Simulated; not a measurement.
# H5N2OSb: single points with varied inputs, part 2 of 2

Gaussian basis; the settings change from run to run. The steps go on from the part before.

## 7. MP2/x2c-TZVPPall

Options: the search for lower states set to light.

Input file in.yaml:

```yaml
crystal:
  periodic: [false, false, false]
  atoms:
    - {symbol: N, position_ang: [-0.226443, 1.302708, -1.065369]}
    - {symbol: Sb, position_ang: [0.387826, 0.575674, 0.693878]}
    - {symbol: N, position_ang: [1.086701, -1.086984, -0.212910]}
    - {symbol: O, position_ang: [-1.161412, -0.501543, 1.284976]}
    - {symbol: H, position_ang: [-0.656687, 0.607257, -1.662496]}
    - {symbol: H, position_ang: [-0.767663, 2.155790, -1.058599]}
    - {symbol: H, position_ang: [2.070531, -1.054048, -0.447938]}
    - {symbol: H, position_ang: [0.918132, -1.898853, 0.369581]}
    - {symbol: H, position_ang: [-1.562486, -0.146302, 2.081776]}
basis:
  gaussian: {orbitals: x2c-TZVPPall}
hamiltonian: {xc: {name: HF}}
correlation: {method: mp2}
scf: {lower_state_search: light}
```

The run is started by

```bash
> dft run in.yaml --threads 4 --pin off --events-out ev --progress --plain --max-ram 10444MiB
```

The program printed:

```text
Functional definition: HF
  name "HF"
  cite "Fock, Z. Phys. 61, 126 (1930) doi:10.1007/BF01340294"
  parent pbe
  exchange = exact_x
  correlation = 0
1539 factors; integrals over basis functions are off by at most 9.3e-4 eV
mean field evaluation 1: about -181356.9916 eV, gradient 5.8e1 eV
mean field evaluation 2: about -181357.1264 eV, gradient 5.8e1 eV
mean field evaluation 4: about -181363.4808 eV, gradient 3.9e0 eV
mean field evaluation 8: about -181363.5547 eV, gradient 4.6e-1 eV
mean field evaluation 16: about -181363.5552 eV, gradient 1.7e-6 eV
mean field -181363.55524588 eV, -6664.9877226529 hartree, gradient 1.7e-6 eV, S^2 0.000000; 0 other end points of the search recorded, 0 dependent functions left out
21 core orbitals not correlated: weight in the atoms' cores, before any rotation towards them, 1.000 or more for the frozen orbitals, at most 0.000 for the correlated occupied ones
reference -181363.55524588 eV, -6664.9877226529 hartree; 18, 18 occupied and 184, 184 virtual orbitals, 1539 factors
second order -28.61483094 eV of doubles, -0.00000000 eV of singles
Total energy: -181392.17007682 eV, -6666.0392982942 hartree
Relativity: scalar
```

Wall time 3.3 s (4 threads of Intel Xeon Platinum 8488C, shared host); peak memory 0.6 GiB.

## 8. HSE06/def2-TZVPD

Set apart from the defaults: a point charge of 2.00 e beside it.

in.yaml, as its differences from that of step 7:

```diff
@@ -13,5 +13,4 @@
 basis:
-  gaussian: {orbitals: x2c-TZVPPall}
-hamiltonian: {xc: {name: HF}}
-correlation: {method: mp2}
-scf: {lower_state_search: light}
+  gaussian: {orbitals: def2-TZVPD, point_charges: [{charge: 2.00, position_ang: [6.710, -0.988, -0.919]}]}
+hamiltonian: {xc: {name: HSE06}}
+output: {forces: true}
```

Launched as before.

The program printed, cut to the lines that bear on the results:

```text
Functional definition: HSE06
  name "HSE06"
  cite "Heyd, Scuseria & Ernzerhof, J. Chem. Phys. 118, 8207 (2003) doi:10.1063/1.1564060"
  cite "Krukau, Vydrov, Izmaylov & Scuseria, J. Chem. Phys. 125, 224106 (2006) doi:10.1063/1.2404663"
  cite "Heyd & Scuseria, J. Chem. Phys. 120, 7274 (2004) doi:10.1063/1.1668634"
  cite "Ernzerhof & Perdew, J. Chem. Phys. 109, 3313 (1998) doi:10.1063/1.476928"
  cite "Perdew, Burke & Ernzerhof, Phys. Rev. Lett. 77, 3865 (1996) doi:10.1103/PhysRevLett.77.3865"
  parent pbe
[...]
  # The whole range is PBE's own exchange, as in plane waves. The composition of these papers is wPBEh.
[...]
1280 factors; their error is unknown
154 factors; integrals over basis functions are off by at most 4.0e-7 eV
[...]
Total energy: -11643.70564140 eV, -427.8982899344 hartree
Atom 0 at    -0.226443     1.302708    -1.065369 Å, force     0.282696    -0.098461     0.081293 eV/Å
Atom 1 at     0.387826     0.575674     0.693878 Å, force    -0.621306     0.349710     0.217143 eV/Å
Atom 2 at     1.086701    -1.086984    -0.212910 Å, force     0.247644    -0.313305    -0.183377 eV/Å
Atom 3 at    -1.161412    -0.501543     1.284976 Å, force     0.443761     0.142129    -0.177339 eV/Å
Atom 4 at    -0.656687     0.607257    -1.662496 Å, force    -0.113572     0.005165    -0.007048 eV/Å
Atom 5 at    -0.767663     2.155790    -1.058599 Å, force    -0.037720     0.041835    -0.009822 eV/Å
Atom 6 at     2.070531    -1.054048    -0.447938 Å, force     0.004040    -0.015152    -0.004667 eV/Å
Atom 7 at     0.918132    -1.898853     0.369581 Å, force    -0.049775    -0.114269     0.001705 eV/Å
Atom 8 at    -1.562486    -0.146302     2.081776 Å, force    -0.114191    -0.002449     0.100732 eV/Å
Dipole moment:    -0.312414     0.334787     0.380074 e Å
```

Run time: 2.8 s. Hardware: 4 threads of Intel Xeon Platinum 8488C, shared host; peak memory 0.6 GiB.

Largest force 0.745 eV/Å, dipole 2.86 D.

## 9. r2SCAN0/ANO-RCC-VTZP

This run has coordinates scaled by 1.05, D3(BJ) dispersion, high accuracy.

Input file in.yaml:

```yaml
crystal:
  periodic: [false, false, false]
  atoms:
    - {symbol: N, position_ang: [-0.237765, 1.367844, -1.118637]}
    - {symbol: Sb, position_ang: [0.407217, 0.604457, 0.728572]}
    - {symbol: N, position_ang: [1.141036, -1.141333, -0.223555]}
    - {symbol: O, position_ang: [-1.219483, -0.526620, 1.349224]}
    - {symbol: H, position_ang: [-0.689521, 0.637620, -1.745621]}
    - {symbol: H, position_ang: [-0.806046, 2.263580, -1.111529]}
    - {symbol: H, position_ang: [2.174058, -1.106750, -0.470335]}
    - {symbol: H, position_ang: [0.964038, -1.993795, 0.388060]}
    - {symbol: H, position_ang: [-1.640610, -0.153617, 2.185865]}
basis:
  gaussian: {orbitals: ANO-RCC-VTZP}
hamiltonian: {xc: {name: r2SCAN0}, dispersion: d3bj}
accuracy: high
```

Same command.

The program printed, cut to the lines that bear on the results:

```text
Warning: the engine holds no damping parameters fitted to this dispersion correction and functional, so the run takes those fitted to r2scan0 beside the three-body term, which d3bj leaves out (hamiltonian.dispersion, under Limitations)
Functional definition: r2SCAN0
  name "r2SCAN0"
  cite "Bursch, Neugebauer, Ehlert & Grimme, J. Chem. Phys. 156, 134105 (2022) doi:10.1063/5.0086040"
  cite "Furness, Kaplan, Ning, Perdew & Sun, J. Phys. Chem. Lett. 11, 8208 (2020) doi:10.1021/acs.jpclett.0c02405"
  cite "Furness, Kaplan, Ning, Perdew & Sun, J. Phys. Chem. Lett. 11, 9248 (2020) doi:10.1021/acs.jpclett.0c03077"
  parent r2scan
[...]
4375 factors; integrals over basis functions are off by at most 4.9e-9 eV
[...]
mean field -181460.90013272 eV, -6668.5650812616 hartree, gradient 7.3e-8 eV, S^2 0.000000; 0 other end points of the search recorded, 0 dependent functions left out
reference -181460.90013480 eV, -6668.5650813382 hartree; 39, 39 occupied and 189, 189 virtual orbitals, 4375 factors
Total energy: -181460.95770458 eV, -6668.5671969886 hartree
Relativity: scalar
```

Run time: 66 s. Hardware: 4 threads of Intel Xeon Platinum 8488C, shared host; peak memory 2 GiB.

## 10. SVWN5/STO-3G

This run has charge +1, multiplicity 2, atoms shaken by 0.15 Å, a point charge of -1.00 e beside it, high accuracy.

Input file in.yaml:

```yaml
crystal:
  periodic: [false, false, false]
  atoms:
    - {symbol: N, position_ang: [-0.191663, 1.324437, -0.943026]}
    - {symbol: Sb, position_ang: [0.297499, 0.407955, 0.679517]}
    - {symbol: N, position_ang: [0.859247, -1.141819, -0.237511]}
    - {symbol: O, position_ang: [-1.164365, -0.211826, 1.325013]}
    - {symbol: H, position_ang: [-0.735565, 0.400391, -1.767652]}
    - {symbol: H, position_ang: [-0.795074, 2.359936, -1.012105]}
    - {symbol: H, position_ang: [1.871662, -1.245692, -0.456270]}
    - {symbol: H, position_ang: [0.962819, -1.770948, 0.289090]}
    - {symbol: H, position_ang: [-1.393680, 0.017314, 1.766328]}
basis:
  gaussian: {orbitals: STO-3G, point_charges: [{charge: -1.00, position_ang: [6.063, 0.810, -0.578]}]}
total_charge: 1
magnetization: {spin_polarized: true, initial_magnetization: 1}
hamiltonian: {xc: {name: SVWN5}}
accuracy: high
```

Launched as before.

The program printed:

```text
Functional definition: SVWN5
  name "SVWN5"
  cite "Dirac, Proc. Camb. Phil. Soc. 26, 376 (1930) doi:10.1017/S0305004100016108"
  cite "Slater, Phys. Rev. 81, 385 (1951) doi:10.1103/PhysRev.81.385"
  cite "Vosko, Wilk & Nusair, Can. J. Phys. 58, 1200 (1980) doi:10.1139/p80-159"
  exchange = slater_x
  correlation = vwn5_c
812 factors; integrals over basis functions are off by at most 4.1e-9 eV
mean field evaluation 1: about -174968.5551 eV, gradient 3.7e1 eV
mean field evaluation 2: about -174943.0634 eV, gradient 7.1e1 eV
mean field evaluation 4: about -174977.5354 eV, gradient 1.2e1 eV
mean field evaluation 8: about -174976.2786 eV, gradient 1.5e1 eV
mean field evaluation 16: about -174978.6273 eV, gradient 1.5e-4 eV
mean field evaluation 32: about -174978.5976 eV, gradient 3.9e-4 eV
mean field -174978.62731939 eV, -6430.3459492142 hartree, gradient 9.8e-8 eV, S^2 0.750921; 4 other end points of the search recorded, 0 dependent functions left out
reference -174978.62732178 eV, -6430.3459493018 hartree; 39, 38 occupied and 8, 9 virtual orbitals, 812 factors
Total energy: -174978.62732178 eV, -6430.3459493018 hartree
```

Wall time 1.4 s (4 threads of Intel Xeon Platinum 8488C, shared host).

⟨S²⟩ 0.751.

## 11. All runs side by side

```tsv
level	charge	multiplicity	geometry	functions	energy (eV)	time
PBEsol/def2-TZVP	0	1	relaxed	173	-11618.446	0.75 s
PBE0-DH/def2-mTZVP	0	1	relaxed	113	-11639.912	3.5 s
HF/STO-3G	0	1	relaxed	47	-175121.091	0.45 s
revPBE0/def2-mTZVP	-1	2	shaken	113	-11623.001	1.8 s
wB97X/x2c-TZVPPall	-1	2	relaxed	223	-181468.546	21 s
MP2/x2c-TZVPPall	0	1	relaxed	223	-181392.170	3.3 s
HSE06/def2-TZVPD	0	1	relaxed, point charge	215	-11643.706	2.8 s
r2SCAN0/ANO-RCC-VTZP	0	1	scaled	228	-181460.958	66 s
SVWN5/STO-3G	1	2	shaken, point charge	47	-174978.627	1.4 s
```

## 12. Summary of results

This closing draws on all 2 parts.

```
                                         quantity                       value
                                             runs                           9
                                         quickest           HF/STO-3G, 0.45 s
                                          slowest  r2SCAN0/ANO-RCC-VTZP, 66 s
spread of total energies, same state and geometry                 169773.7 eV
                  dipole, same state and geometry              1.98 to 2.27 D
```

In words: Run time spans a factor of 147, from HF/STO-3G to r2SCAN0/ANO-RCC-VTZP. The jobs differ in tasks and options as well as level. The totals spread over 169774 eV; they can't be compared across methods or bases. Some of these runs are scalar-relativistic and others not, which shifts the totals of all-electron atoms past neon by several eV an atom and more; core potentials, where a basis has them, take the core out of the total altogether. At the PBE0-D4/def2-TZVP geometry and in the same state, the sound runs without point charges leave forces up to 2.39 eV/Å (HF/STO-3G).
